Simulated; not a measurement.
# BaHI: short molecular dynamics, part 2 of 2

The task, for BaHI: run short molecular dynamics at set temperatures.

DFT PBE, scalar-relativistic, plane waves, PAW.

**3. Molecular dynamics, 1800 K**

34 steps of 0.5 fs with a Langevin thermostat, velocities drawn for 1800 K, at 1.06 times the reference volume.

Contents of input.yaml:

```yaml
crystal:
  lattice:
    - [-4.9226907067, 4.9226907067, 0.0]
    - [0.0, 0.0, -8.021294074]
    - [-4.9226907067, -9.8453814133, 0.0]
  atoms:
    - { symbol: Ba, position: [0.5, 0.81, 0.5] }
    - { symbol: Ba, position: [0.8333333333, 0.81, 0.1666666667] }
    - { symbol: Ba, position: [0.1666666667, 0.81, 0.8333333333] }
    - { symbol: Ba, position: [0.0, 0.19, 0.5] }
    - { symbol: Ba, position: [0.3333333333, 0.19, 0.1666666667] }
    - { symbol: Ba, position: [0.6666666667, 0.19, 0.8333333333] }
    - { symbol: H, position: [0.3333333333, 0.0, 0.6666666667] }
    - { symbol: H, position: [0.6666666667, 0.0, 0.3333333333] }
    - { symbol: H, position: [0.0, 0.0, 0.0] }
    - { symbol: H, position: [0.1666666667, 0.0, 0.3333333333] }
    - { symbol: H, position: [0.5, 0.0, 0.0] }
    - { symbol: H, position: [0.8333333333, 0.0, 0.6666666667] }
    - { symbol: I, position: [0.5, 0.32, 0.5] }
    - { symbol: I, position: [0.8333333333, 0.32, 0.1666666667] }
    - { symbol: I, position: [0.1666666667, 0.32, 0.8333333333] }
    - { symbol: I, position: [0.0, 0.68, 0.5] }
    - { symbol: I, position: [0.3333333333, 0.68, 0.1666666667] }
    - { symbol: I, position: [0.6666666667, 0.68, 0.8333333333] }
basis:
  ecutwfc: 420
kpoints:
  mp_grid: { grid: [2, 1, 2], shift: [0.5, 0.0, 0.5] }
hamiltonian:
  xc: pbe
scf:
  occupations: { method: fermi_dirac, width: 0.1551 }
  lower_state_search: "off"
  convergence: { dr2_threshold: 1.0e-07 }
output:
  forces: true
  stress: true
md:
  timestep: 0.5
  n_steps: 34
  ensemble: nvt_langevin
  temperature: 1800.0
  initial_velocities: maxwell_boltzmann
  seed: 66683
  friction: 0.05
```

Command:

```sh
$ dft run input.yaml --threads 4 --pin off --max-ram 5120MiB --backend cpu --events-out ev --progress --plain --runs-dir out
```

The log of the run:

```text
Warning: md: disabling space-group detection — thermal motion breaks the input geometry's symmetry, so no spatial operation reduces the k-mesh or symmetrises the density; time reversal is kept, so that k and −k are solved as one point where they differ and the mesh holds both, and exact exchange and, on two spinor components, a DFT+U term hold to it where the run has them: on two components no moment then forms, and a state that bears one, which a typed moment (crystal.atoms[].spin; refused beside efield: under a hybrid functional) reaches, can lie lower, under hf by electronvolts; crystal.symmetry.detect: false (a key that needs symmetry detection or time reversal refuses this as the deck is read) with time_reversal: false beside it drops time reversal too
Warning: output.stress: scf.convergence.dr2_threshold = 1e-7 eV (the SCF's general default) is looser than the 1.8e-9 eV advised for a printed stress (1e-10 eV for each atom of the cell: 18). What an SCF threshold leaves in a stress goes as its square root, and in the free energy as the threshold itself, and one threshold admits the most on a small cell: of the crystals measured, under no hybrid functional and no lock of the moments, on runs that ended without the residual-converged pass, on stresses that held no estimate of that error, the worst erred by over 100 MPa in a component at 1e-7 eV an atom and by under 5 at 1e-10. Set scf.convergence.dr2_threshold to 1.8e-9 eV or tighter. The threshold is an SCF's pass mark: one that does not reach it within its budget of iterations ends unconverged, or closes short of it on a stop that the run arms, and scf.convergence.dr2_threshold's page says what that costs each kind of run
Warning: RAYON_NUM_THREADS=4 ignored (pool sized by the plan → 4); use --threads N
band count auto-derived: 105 (N_el = 168.0; filled up to band 84; 102 by the electrons, moments and atoms)
Engine: dft, aarch64-unknown-linux-gnu
Pseudopotentials: kind: paw
Pseudopotential: Ba, paw, valence charge 10, recommended cutoff 420 eV (normal), Ba.paw
Pseudopotential: H, paw, valence charge 1, recommended cutoff 420 eV (normal), H.paw
Pseudopotential: I, paw, valence charge 17, recommended cutoff 420 eV (normal), I.paw
Functional definition: PBE
  parameter kappa = 0.804
  parameter beta = 0.06672455060314922
  exchange = pbe_x(kappa = kappa, mu = beta*pi^2/3)
  correlation = pbe_c(beta = beta)
Crystal: 18 atoms, lattice volume = 583.137 Å³
Basis set: ecut = 420 eV, 11447 PW (Γ), exchange–correlation on 96×108×150 points (8 copies of the dense FFT grid, shifted against one another)
Bands: 105, of which v1, the nominal top of the filled ones, is band 84 counted from 1 (83 counted from 0)
Symmetry: 1 space group operations
k-points: 2 of 4 (time reversal used)
Non-local potential: Ba, projectors of the file, l = 0: 3, l = 1: 2, l = 2: 2, l = 3: 2
Non-local potential: H, projectors of the file, l = 0: 2, l = 1: 1
Non-local potential: I, projectors of the file, l = 0: 2, l = 1: 2, l = 2: 2, l = 3: 2
PAW form: soft (Blöchl's): semilocal exchange-correlation on the pseudo side does not see the compensation charge
PAW one-centre angular grid: Ba, 194 points (default); XC on 64 Gauss nodes
PAW one-centre angular grid: H, 110 points (default); XC on 64 Gauss nodes
PAW one-centre angular grid: I, 590 points (default); XC on 64 Gauss nodes
Initial density: superposition of atomic densities (neutral atoms: chi_scale 0, normalization atom), corrected by the library's trained network
Initial wavefunctions: pseudopotential atomic-orbital guess
Functional: x = pbe(κ = 0.804, μ = 0.2195149727645171), c = pbe(β = 0.06672455060314922)
SCF iter   1: F=—  HF=-80890.779497 eV  |F-HF|=—  |Δ(HF+E_count)|=         —  Δρ=1.68e-3  dr2=2.75e-2  ethr=1.77e-3  ⟨swp⟩=17.5  Hψ=1345  notcnv=0
preconditioner: auto → Resta (q_TF=auto, 2.217 Å⁻¹)  ε∞=2.9  [insulator: Δε(μ)=3.418 eV  Ē_g=11.030 eV  σ=0.155 eV  W_gap=1.00  n_scr=104 (ndim 8)  ℏωp=15.1 eV  f_vac=0.015  D(μ)=0.00/eV (n_scr^D=0)  ε∞_Penn≈2.9]
SCF iter   2: F=—  HF=-80890.782483 eV  |F-HF|=—  |Δ(HF+E_count)|=   2.99e-3  Δρ=8.44e-4  dr2=4.35e-3  ethr=1.63e-5  ⟨swp⟩=2.5  Hψ=460  notcnv=0
SCF iter   3: F=—  HF=-80890.785964 eV  |F-HF|=—  |Δ(HF+E_count)|=   3.48e-3  Δρ=2.55e-4  dr2=3.48e-4  ethr=2.59e-6  ⟨swp⟩=2.0  Hψ=318  notcnv=0
SCF iter   4: F=—  HF=-80890.786486 eV  |F-HF|=—  |Δ(HF+E_count)|=   5.22e-4  Δρ=5.20e-5  dr2=1.83e-5  ethr=2.07e-7  ⟨swp⟩=2.0  Hψ=306  notcnv=0
SCF iter   5: F=—  HF=-80890.786668 eV  |F-HF|=—  |Δ(HF+E_count)|=   1.82e-4  Δρ=1.18e-5  dr2=7.26e-7  ethr=1.09e-8  ⟨swp⟩=2.0  Hψ=354  notcnv=0
SCF iter   6: F=-80890.786669 eV  HF=-80890.786669 eV  |F-HF|=2.67e-8  |Δ(HF+E_count)|=   1.00e-6  Δρ=2.93e-6  dr2=4.61e-8  ethr=5.95e-11  ⟨swp⟩=5.0  Hψ=890  notcnv=0
SCF 1 converged in 6 iterations: F = -80890.786669 eV  dr2 = 4.61e-8
md step     0: t =     0.00 fs  T =  1700.0 K  F+E_penalty+E_count = -80890.78666906 eV  E_kin = 3.955356 eV  P_inst = -0.7246 GPa  (6 SCF iters)
Initial density: handed on by an earlier stage of this run
Initial wavefunctions: those handed on with the density
iter 1 solved again at ethr=1.16e-5 eV; its pass at ethr=3.10e-3 eV (dr2=1.95e-2 eV) is discarded
SCF iter   1: F=—  HF=-80890.790021 eV  |F-HF|=—  |Δ(HF+E_count)|=         —  Δρ=1.46e-3  dr2=1.99e-2  ethr=1.16e-5  ⟨swp⟩=2.0  Hψ=944  notcnv=0
preconditioner: auto → Resta (q_TF=auto, 2.217 Å⁻¹)  ε∞=2.9  [insulator: Δε(μ)=3.433 eV  Ē_g=11.018 eV  σ=0.155 eV  W_gap=1.00  n_scr=104 (ndim 8)  ℏωp=15.1 eV  f_vac=0.016  D(μ)=0.00/eV (n_scr^D=0)  ε∞_Penn≈2.9]
SCF iter   2: F=—  HF=-80890.785800 eV  |F-HF|=—  |Δ(HF+E_count)|=   4.22e-3  Δρ=7.68e-4  dr2=5.23e-3  ethr=1.16e-5  ⟨swp⟩=2.0  Hψ=222  notcnv=0
SCF iter   3: F=—  HF=-80890.784426 eV  |F-HF|=—  |Δ(HF+E_count)|=   1.37e-3  Δρ=8.29e-5  dr2=5.28e-5  ethr=3.11e-6  ⟨swp⟩=2.0  Hψ=258  notcnv=0
SCF iter   4: F=—  HF=-80890.784578 eV  |F-HF|=—  |Δ(HF+E_count)|=   1.52e-4  Δρ=2.94e-5  dr2=5.58e-6  ethr=3.14e-8  ⟨swp⟩=2.0  Hψ=368  notcnv=0
SCF iter   5: F=—  HF=-80890.784580 eV  |F-HF|=—  |Δ(HF+E_count)|=   2.34e-6  Δρ=7.61e-6  dr2=3.65e-7  ethr=3.32e-9  ⟨swp⟩=2.0  Hψ=378  notcnv=0
SCF iter   6: F=-80890.784580 eV  HF=-80890.784580 eV  |F-HF|=1.06e-8  |Δ(HF+E_count)|=   2.32e-7  Δρ=1.91e-6  dr2=2.16e-8  ethr=5.95e-11  ⟨swp⟩=5.0  Hψ=888  notcnv=0
SCF 2 converged in 6 iterations: F = -80890.784580 eV  dr2 = 2.16e-8
md step     1: t =     0.50 fs  T =  1507.0 K  F+E_penalty+E_count = -80890.78458025 eV  E_kin = 3.506368 eV  P_inst = -0.8043 GPa  (6 SCF iters)
iter 1 solved again at ethr=1.12e-5 eV; its pass at ethr=3.10e-3 eV (dr2=1.88e-2 eV) is discarded
SCF iter   1: F=—  HF=-80890.777208 eV  |F-HF|=—  |Δ(HF+E_count)|=         —  Δρ=1.42e-3  dr2=1.93e-2  ethr=1.12e-5  ⟨swp⟩=2.0  Hψ=894  notcnv=0
preconditioner: auto → Resta (q_TF=auto, 2.217 Å⁻¹)  ε∞=2.9  [insulator: Δε(μ)=3.431 eV  Ē_g=11.016 eV  σ=0.155 eV  W_gap=1.00  n_scr=104 (ndim 8)  ℏωp=15.1 eV  f_vac=0.016  D(μ)=0.00/eV (n_scr^D=0)  ε∞_Penn≈2.9]
SCF iter   2: F=—  HF=-80890.773099 eV  |F-HF|=—  |Δ(HF+E_count)|=   4.11e-3  Δρ=7.37e-4  dr2=4.91e-3  ethr=1.12e-5  ⟨swp⟩=2.0  Hψ=222  notcnv=0
SCF iter   3: F=—  HF=-80890.771813 eV  |F-HF|=—  |Δ(HF+E_count)|=   1.29e-3  Δρ=8.33e-5  dr2=5.35e-5  ethr=2.92e-6  ⟨swp⟩=2.0  Hψ=258  notcnv=0
SCF iter   4: F=—  HF=-80890.771952 eV  |F-HF|=—  |Δ(HF+E_count)|=   1.39e-4  Δρ=2.90e-5  dr2=5.54e-6  ethr=3.18e-8  ⟨swp⟩=2.0  Hψ=364  notcnv=0
SCF iter   5: F=—  HF=-80890.771954 eV  |F-HF|=—  |Δ(HF+E_count)|=   2.23e-6  Δρ=7.70e-6  dr2=3.72e-7  ethr=3.29e-9  ⟨swp⟩=2.0  Hψ=378  notcnv=0
SCF iter   6: F=-80890.771955 eV  HF=-80890.771955 eV  |F-HF|=1.15e-8  |Δ(HF+E_count)|=   2.24e-7  Δρ=1.94e-6  dr2=2.19e-8  ethr=5.95e-11  ⟨swp⟩=5.0  Hψ=882  notcnv=0
SCF 3 converged in 6 iterations: F = -80890.771955 eV  dr2 = 2.19e-8
md step     2: t =     1.00 fs  T =  1569.4 K  F+E_penalty+E_count = -80890.77195472 eV  E_kin = 3.651607 eV  P_inst = -0.7700 GPa  (6 SCF iters)
[... from here on, the SCF cycles and remarks between the steps are left out ...]
md step     3: t =     1.50 fs  T =  1615.8 K  F+E_penalty+E_count = -80890.74792206 eV  E_kin = 3.759485 eV  P_inst = -0.7372 GPa  (6 SCF iters)
md step     4: t =     2.00 fs  T =  1655.4 K  F+E_penalty+E_count = -80890.71122686 eV  E_kin = 3.851632 eV  P_inst = -0.7016 GPa  (6 SCF iters)
md step     5: t =     2.50 fs  T =  1760.9 K  F+E_penalty+E_count = -80890.66079367 eV  E_kin = 4.097084 eV  P_inst = -0.6318 GPa  (4 SCF iters)
md step     6: t =     3.00 fs  T =  1829.4 K  F+E_penalty+E_count = -80890.59877196 eV  E_kin = 4.256397 eV  P_inst = -0.5729 GPa  (4 SCF iters)
md step     7: t =     3.50 fs  T =  1870.4 K  F+E_penalty+E_count = -80890.52623728 eV  E_kin = 4.351768 eV  P_inst = -0.5215 GPa  (5 SCF iters)
md step     8: t =     4.00 fs  T =  1923.6 K  F+E_penalty+E_count = -80890.44540734 eV  E_kin = 4.475659 eV  P_inst = -0.4614 GPa  (4 SCF iters)
md step     9: t =     4.50 fs  T =  1986.8 K  F+E_penalty+E_count = -80890.35616062 eV  E_kin = 4.622645 eV  P_inst = -0.3937 GPa  (5 SCF iters)
md step    10: t =     5.00 fs  T =  1988.3 K  F+E_penalty+E_count = -80890.25868409 eV  E_kin = 4.626092 eV  P_inst = -0.3493 GPa  (6 SCF iters)
md step    11: t =     5.50 fs  T =  1837.7 K  F+E_penalty+E_count = -80890.15773015 eV  E_kin = 4.275772 eV  P_inst = -0.3695 GPa  (4 SCF iters)
md step    12: t =     6.00 fs  T =  1680.4 K  F+E_penalty+E_count = -80890.05586258 eV  E_kin = 3.909804 eV  P_inst = -0.3944 GPa  (5 SCF iters)
md step    13: t =     6.50 fs  T =  1559.2 K  F+E_penalty+E_count = -80889.95469922 eV  E_kin = 3.627759 eV  P_inst = -0.4061 GPa  (4 SCF iters)
md step    14: t =     7.00 fs  T =  1440.5 K  F+E_penalty+E_count = -80889.85147903 eV  E_kin = 3.351599 eV  P_inst = -0.4182 GPa  (5 SCF iters)
md step    15: t =     7.50 fs  T =  1353.3 K  F+E_penalty+E_count = -80889.74618025 eV  E_kin = 3.148712 eV  P_inst = -0.4180 GPa  (4 SCF iters)
md step    16: t =     8.00 fs  T =  1342.2 K  F+E_penalty+E_count = -80889.64118114 eV  E_kin = 3.122762 eV  P_inst = -0.3871 GPa  (5 SCF iters)
md step    17: t =     8.50 fs  T =  1355.7 K  F+E_penalty+E_count = -80889.53954536 eV  E_kin = 3.154308 eV  P_inst = -0.3493 GPa  (4 SCF iters)
md step    18: t =     9.00 fs  T =  1274.8 K  F+E_penalty+E_count = -80889.44300162 eV  E_kin = 2.966084 eV  P_inst = -0.3545 GPa  (4 SCF iters)
md step    19: t =     9.50 fs  T =  1421.4 K  F+E_penalty+E_count = -80889.34797690 eV  E_kin = 3.307246 eV  P_inst = -0.2643 GPa  (4 SCF iters)
md step    20: t =    10.00 fs  T =  1451.8 K  F+E_penalty+E_count = -80889.25420520 eV  E_kin = 3.377837 eV  P_inst = -0.2222 GPa  (6 SCF iters)
md step    21: t =    10.50 fs  T =  1421.9 K  F+E_penalty+E_count = -80889.16722428 eV  E_kin = 3.308306 eV  P_inst = -0.2049 GPa  (4 SCF iters)
md step    22: t =    11.00 fs  T =  1334.7 K  F+E_penalty+E_count = -80889.09783175 eV  E_kin = 3.105337 eV  P_inst = -0.2161 GPa  (4 SCF iters)
md step    23: t =    11.50 fs  T =  1481.8 K  F+E_penalty+E_count = -80889.04813278 eV  E_kin = 3.447651 eV  P_inst = -0.1303 GPa  (5 SCF iters)
md step    24: t =    12.00 fs  T =  1598.7 K  F+E_penalty+E_count = -80889.00996735 eV  E_kin = 3.719571 eV  P_inst = -0.0587 GPa  (4 SCF iters)
md step    25: t =    12.50 fs  T =  1532.4 K  F+E_penalty+E_count = -80888.97244003 eV  E_kin = 3.565306 eV  P_inst = -0.0660 GPa  (4 SCF iters)
md step    26: t =    13.00 fs  T =  1622.2 K  F+E_penalty+E_count = -80888.93448419 eV  E_kin = 3.774237 eV  P_inst = -0.0099 GPa  (4 SCF iters)
md step    27: t =    13.50 fs  T =  1706.9 K  F+E_penalty+E_count = -80888.90542418 eV  E_kin = 3.971332 eV  P_inst = 0.0401 GPa  (5 SCF iters)
md step    28: t =    14.00 fs  T =  1750.9 K  F+E_penalty+E_count = -80888.88125782 eV  E_kin = 4.073749 eV  P_inst = 0.0734 GPa  (4 SCF iters)
md step    29: t =    14.50 fs  T =  1730.7 K  F+E_penalty+E_count = -80888.85091856 eV  E_kin = 4.026866 eV  P_inst = 0.0841 GPa  (5 SCF iters)
md step    30: t =    15.00 fs  T =  1654.3 K  F+E_penalty+E_count = -80888.82154310 eV  E_kin = 3.849000 eV  P_inst = 0.0729 GPa  (6 SCF iters)
md step    31: t =    15.50 fs  T =  1512.5 K  F+E_penalty+E_count = -80888.80127513 eV  E_kin = 3.519123 eV  P_inst = 0.0322 GPa  (5 SCF iters)
md step    32: t =    16.00 fs  T =  1467.2 K  F+E_penalty+E_count = -80888.79617202 eV  E_kin = 3.413776 eV  P_inst = 0.0292 GPa  (4 SCF iters)
md step    33: t =    16.50 fs  T =  1388.3 K  F+E_penalty+E_count = -80888.80984384 eV  E_kin = 3.230058 eV  P_inst = 0.0057 GPa  (4 SCF iters)
iter 1 solved again at ethr=6.82e-6 eV; its pass at ethr=3.10e-3 eV (dr2=1.15e-2 eV) is discarded
SCF iter   1: F=—  HF=-80888.836255 eV  |F-HF|=—  |Δ(HF+E_count)|=         —  Δρ=1.12e-3  dr2=1.26e-2  ethr=6.82e-6  ⟨swp⟩=2.5  Hψ=928  notcnv=0
preconditioner: auto → Resta (q_TF=auto, 2.217 Å⁻¹)  ε∞=2.9  [insulator: Δε(μ)=2.806 eV  Ē_g=10.850 eV  σ=0.155 eV  W_gap=1.00  n_scr=104 (ndim 8)  ℏωp=15.1 eV  f_vac=0.015  D(μ)=0.00/eV (n_scr^D=0)  ε∞_Penn≈2.9]
SCF iter   2: F=—  HF=-80888.833460 eV  |F-HF|=—  |Δ(HF+E_count)|=   2.79e-3  Δρ=5.66e-4  dr2=2.88e-3  ethr=6.82e-6  ⟨swp⟩=2.0  Hψ=221  notcnv=0
SCF iter   3: F=—  HF=-80888.832694 eV  |F-HF|=—  |Δ(HF+E_count)|=   7.66e-4  Δρ=7.14e-5  dr2=3.73e-5  ethr=1.71e-6  ⟨swp⟩=2.0  Hψ=258  notcnv=0
SCF iter   4: F=—  HF=-80888.832838 eV  |F-HF|=—  |Δ(HF+E_count)|=   1.44e-4  Δρ=2.36e-5  dr2=4.29e-6  ethr=2.22e-8  ⟨swp⟩=2.5  Hψ=381  notcnv=0
SCF iter   5: F=—  HF=-80888.832839 eV  |F-HF|=—  |Δ(HF+E_count)|=   1.13e-6  Δρ=6.34e-6  dr2=2.53e-7  ethr=2.55e-9  ⟨swp⟩=2.0  Hψ=378  notcnv=0
SCF iter   6: F=-80888.832839 eV  HF=-80888.832839 eV  |F-HF|=1.08e-8  |Δ(HF+E_count)|=   2.10e-7  Δρ=1.54e-6  dr2=1.74e-8  ethr=5.95e-11  ⟨swp⟩=5.0  Hψ=890  notcnv=0
SCF 35 converged in 6 iterations: F = -80888.832839 eV  dr2 = 1.74e-8
md step    34: t =    17.00 fs  T =  1360.2 K  F+E_penalty+E_count = -80888.83283933 eV  E_kin = 3.164669 eV  P_inst = 0.0002 GPa  (6 SCF iters)
SCF converged after 6 iterations
Free energy (F): -80888.832839 eV
Harris-Foulkes:  -80888.832839 eV  (|F-HF|=1.08e-8)
Internal energy: -80888.831809 eV  (E = F + TS)
E sigma→0 (E₀):  -80888.832324 eV
Entropy (-TS):   -0.001030 eV (-0.057 meV/atom)
Fermi energy:    6.698483 eV
--- Per-component energies (eV) ---
  E_band       = -2732.533676
  E_kinetic    = 2216.174599
  E_local      = -15193.752096  (includes V_loc(G=0)·N_el)
  E_nonlocal   = -193.489000
  E_hartree    = 7408.333957
  E_xc         = -1830.163068
  E_vxc        = -1653.878311  (∫ρ·V_xc dr)
  E_paw        = -60258.658569  (= ΣΔE_a)
  E_vpaw       = -2724.249807  (= ΣTr[D̂ρ^β])
  E_aug_tail   = -0.006722  (compensation charges beyond the density's cutoff)
  E_ewald      = -13037.270911
  E_smearing   = -0.001030  (= −TS)
  E_closure    = 0.000000  (closes the sum)
  Σ components = -80888.832839   (vs F -80888.832839, Δ=0.00e0)
--- Forces (eV/Å), atoms counted from 1 ---
  atom   1  Ba    -0.05496232    -1.67662803     0.82123359
  atom   2  Ba     0.09556105     0.45328606     0.01557595
  atom   3  Ba     0.30219839    -0.32664683     0.26176179
  atom   4  Ba    -0.06746268    -0.02508208     0.21957457
  atom   5  Ba     0.78377741     0.13325162     0.09909484
  atom   6  Ba    -0.43010981     0.04752304     0.30184328
  atom   7  H      0.24718437     0.04970856    -0.84130229
  atom   8  H      0.03297369     1.59205577    -1.55764917
  atom   9  H     -0.09998222    -0.03018166     0.13628941
  atom  10  H     -0.53430089    -0.62688530     0.23456863
  atom  11  H     -0.66219925    -0.03231068    -0.85607747
  atom  12  H      0.51982311     0.56314122    -0.48687126
  atom  13  I      0.03473454     0.11997180     0.24134790
  atom  14  I      0.03388459    -0.18857035    -0.19828389
  atom  15  I      0.20526430     0.07689557    -0.01111216
  atom  16  I     -0.14838731     0.17795136     0.49830747
  atom  17  I      0.02979730    -0.31804347     0.35603045
  atom  18  I     -0.28776373     0.01055418     0.76569433
  max |Σ_I F_I| component: 3.05e-5 eV/Å
--- Stress (GPa, compression-positive) ---
       -1.528233      -0.261926      -0.353450
       -0.261926      -1.193178      -0.443202
       -0.353450      -0.443202       0.983077
  P = ⅓ Tr σ = -0.5794 GPa (-5.794 kbar)
--- MD trajectory: 34 steps, t = 0.0 → 17.0 fs ---
  final state: T = 1360.2 K   F+E_penalty+E_count = -80888.83283933 eV   E_kin = 3.164669 eV
```

Wall time 2.3 min (4 threads of an Arm CPU, shared host); peak memory 1 GiB.

**4. Along the run**

Step by step (energy changes from step 0; pressure with its kinetic part):

```csv
time (fs),T (K),potential (meV/atom),pressure (GPa)
0.0,1700,0.0,-0.7
0.5,1507,0.1,-0.8
1.0,1569,0.8,-0.8
1.5,1616,2.2,-0.7
2.0,1655,4.2,-0.7
2.5,1761,7.0,-0.6
3.0,1829,10.4,-0.6
3.5,1870,14.5,-0.5
4.0,1924,19.0,-0.5
4.5,1987,23.9,-0.4
5.0,1988,29.3,-0.3
5.5,1838,34.9,-0.4
6.0,1680,40.6,-0.4
6.5,1559,46.2,-0.4
7.0,1440,52.0,-0.4
7.5,1353,57.8,-0.4
8.0,1342,63.6,-0.4
8.5,1356,69.3,-0.3
9.0,1275,74.6,-0.4
9.5,1421,79.9,-0.3
10.0,1452,85.1,-0.2
10.5,1422,90.0,-0.2
11.0,1335,93.8,-0.2
11.5,1482,96.6,-0.1
12.0,1599,98.7,-0.1
12.5,1532,100.8,-0.1
13.0,1622,102.9,0.0
13.5,1707,104.5,0.0
14.0,1751,105.9,0.1
14.5,1731,107.5,0.1
15.0,1654,109.2,0.1
15.5,1512,110.3,0.0
16.0,1467,110.6,0.0
16.5,1388,109.8,0.0
17.0,1360,108.5,0.0
```

Positions and forces at chosen times:

```xyz
18
Lattice="-4.923 4.923 0.000 0.000 0.000 -8.021 -4.923 -9.845 0.000" Properties=species:S:1:pos:R:3:forces:R:3 pbc="T T T" time_fs=11.5 T_K=1482
Ba   -4.911   -2.398   -6.552   -0.386   -0.683    0.306
Ba   -4.889    2.413   -6.488    0.246    0.506    0.141
Ba   -4.943   -7.370   -6.530   -0.172   -0.240    0.183
Ba   -2.446   -4.893   -1.468    0.065   -0.041    0.231
Ba   -2.493    0.023   -1.483    0.648    0.147    0.121
Ba   -7.362   -4.915   -1.523   -0.227   -0.142    0.284
H    -5.226   -5.003    0.423    0.407    0.300   -0.693
H    -5.314   -0.140    0.761    0.248    0.302   -1.244
H     0.411   -0.227   -0.156   -0.488    0.107    0.183
H    -1.701   -2.013   -0.207   -0.790   -0.440    0.129
H    -2.476    2.502    0.465    0.016   -0.264   -0.670
H    -7.794   -2.973    0.265    0.621    0.507   -0.545
I    -4.933   -2.469   -2.595    0.095    0.167    0.239
I    -4.933    2.422   -2.620    0.023   -0.239   -0.333
I    -4.974   -7.391   -2.586    0.108    0.044   -0.036
I    -2.459   -4.969   -5.452   -0.358    0.098    0.565
I    -2.453   -0.009   -5.400    0.058   -0.259    0.259
I    -7.344   -4.926   -5.458   -0.114    0.132    0.881
18
Lattice="-4.923 4.923 0.000 0.000 0.000 -8.021 -4.923 -9.845 0.000" Properties=species:S:1:pos:R:3:forces:R:3 pbc="T T T" time_fs=17.0 T_K=1360
Ba   -4.923   -2.371   -6.566   -0.055   -1.677    0.821
Ba   -4.871    2.382   -6.481    0.096    0.453    0.016
Ba   -4.962   -7.365   -6.526    0.302   -0.327    0.262
Ba   -2.426   -4.878   -1.435   -0.067   -0.025    0.220
Ba   -2.495    0.034   -1.461    0.784    0.133    0.099
Ba   -7.341   -4.921   -1.527   -0.430    0.048    0.302
H    -5.050   -4.865    0.505    0.247    0.050   -0.841
H    -5.270   -0.392    0.746    0.033    1.592   -1.558
H     0.109   -0.097   -0.223   -0.100   -0.030    0.136
H    -1.825   -1.999   -0.194   -0.534   -0.627    0.235
H    -2.232    2.254    0.530   -0.662   -0.032   -0.856
H    -7.790   -3.106    0.254    0.520    0.563   -0.487
I    -4.923   -2.487   -2.614    0.035    0.120    0.241
I    -4.931    2.408   -2.633    0.034   -0.189   -0.198
I    -4.992   -7.374   -2.613    0.205    0.077   -0.011
I    -2.465   -5.005   -5.445   -0.148    0.178    0.498
I    -2.434   -0.012   -5.382    0.030   -0.318    0.356
I    -7.311   -4.942   -5.457   -0.288    0.011    0.766
```

Pair distribution functions g(r) over the second half, up to half the cell's height:

```csv
r (Å),Ba-H,H-H,H-I
2.05,0.0,0.0,0.0
2.15,0.8,0.0,0.0
2.25,0.6,0.0,0.0
2.35,0.3,0.0,0.0
2.45,3.7,0.0,0.0
2.55,5.7,0.0,0.0
2.65,6.2,0.0,0.0
2.75,2.5,5.7,1.3
2.85,2.8,0.7,0.3
2.95,1.9,1.1,1.3
3.05,2.5,0.3,2.8
3.15,4.5,0.9,0.7
3.25,2.0,3.8,1.3
```

**5. What came out**

This closing draws on all 2 parts.

```
                                                 quantity                       value
               mean temperature, second half (1800 K run)        1504 K, spread 140 K
                  mean pressure, second half (1800 K run)                    -0.1 GPa
mean potential energy above the perfect cell (1800 K run)                107 meV/atom
       mean square move, first to last frame (1800 K run)  Ba 0.02, H 0.42, I 0.02 Å²
```

What this shows: Over the second half of the 1800 K run the temperature averages 1504 K, with a standard deviation of 140 K. Among the stored frames no atom gets farther than 1.0 Å from its first place (drift of the whole removed), against a shortest distance of 2.89 Å, so within this short run the atoms stay near their sites. Runs this short are not equilibrated, so the means are rough. These runs have no spin-orbit coupling; with I it would split and shift bands.
